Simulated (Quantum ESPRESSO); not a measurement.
Runs of Quantum ESPRESSO 7.5 on GdO. It takes space group F-43m (No. 216, cubic). Conventional cell: a = 5.400 Å, b = 5.400 Å, c = 5.400 Å, α = 90.00°, β = 90.00°, γ = 90.00°. Gd (site symmetry -43m) is surrounded by 4 O at 2.34 Å. Around O (site symmetry -43m) lie 4 Gd at 2.34 Å. 

```csv
task,level,potentials or basis,cell,k mesh,cutoff (eV),smearing,form of the LDA correlation,k mesh for the Wannier functions,gap on the mesh (eV),pressure (GPa),moment (μB),V0 of scaled cells (Å³/atom),B0 (GPa)
phonons,LDA,JTH 2.0 LDA,relaxed,6 × 6 × 6,707,cold 0.2 eV,PW92,-,none,0.0,6.94,-,-
Wannier functions,PBE,JTH 2.0 PBE,as given,7 × 7 × 7,707,fermi-dirac 0.05 eV,-,4 × 4 × 4,none,0.6,7.58,-,-
phonons,PBE,JTH 2.0 PBE,relaxed,6 × 6 × 6,707,cold 0.272 eV,-,-,none,0.0,(b),-,-
equation of state,PBEsol,SSSP 1.3 efficiency PBE,as given,9 × 9 × 9,748,fermi-dirac 0.05 eV,-,-,-,-,-,18.86,104
single point,PBE,SSSP 1.3 efficiency PBE,as given,9 × 9 × 9,748,fermi-dirac 0.05 eV,-,-,none,-0.3,7.58,-,-
equation of state,PBE,SSSP 1.3 efficiency PBE,as given,9 × 9 × 9,748,fermi-dirac 0.05 eV,-,-,-,-,-,19.64,96
band structure,PBEsol,SSSP 1.3 efficiency PBE,as given,9 × 9 × 9,748,fermi-dirac 0.05 eV,-,-,none,-4.2,7.55,-,-
single point,PBEsol,SSSP 1.3 efficiency PBE,as given,9 × 9 × 9,748,fermi-dirac 0.05 eV,-,-,none,(a),7.55,-,-
```

Alike in all rows: spin collinear, ferromagnetic start.

Problem. Estimate the missing entries.

Solution. (a) -4.1; (b) 7.56.

Caveats: spin-orbit coupling is left out, which moves the levels of the heavy elements; without U or exact exchange the f levels are misplaced, which can close gaps and shift moments and volumes; a cell with one magnetic atom can't hold antiferromagnetic order, which such compounds often take (some runs); the potentials were made for another functional, which shifts forces and pressure (some runs); the mesh is thin for the phonons of a metal (some runs); the Wannier minimisation didn't converge (some runs).

A k mesh can miss the band edges, and the runs leave out spin-orbit coupling on Gd.

A gap of «none» marks a metal or a gap under the smearing width.

Not every run made on this cell is shown here.

Cost: 8 timed runs behind this took 44 s to 58 min of wall time each (median 5.2 min), on 1 to 2 threads or MPI ranks of various AMD EPYC, Arm Neoverse and Intel Xeon processors. Among them: PBE single point (2 atoms), 44 s on 2 MPI ranks; PBEsol single point (2 atoms), 61 s on 2 MPI ranks; PBEsol band structure (2 atoms), 1.8 min on 2 MPI ranks; PBEsol equation of state (2 atoms), 8.1 min on 2 MPI ranks; PBE phonon run, 34 min on one thread; LDA phonon run, 58 min on one thread. Each time covers all that its run computed. The hosts were shared, so the times are rough.
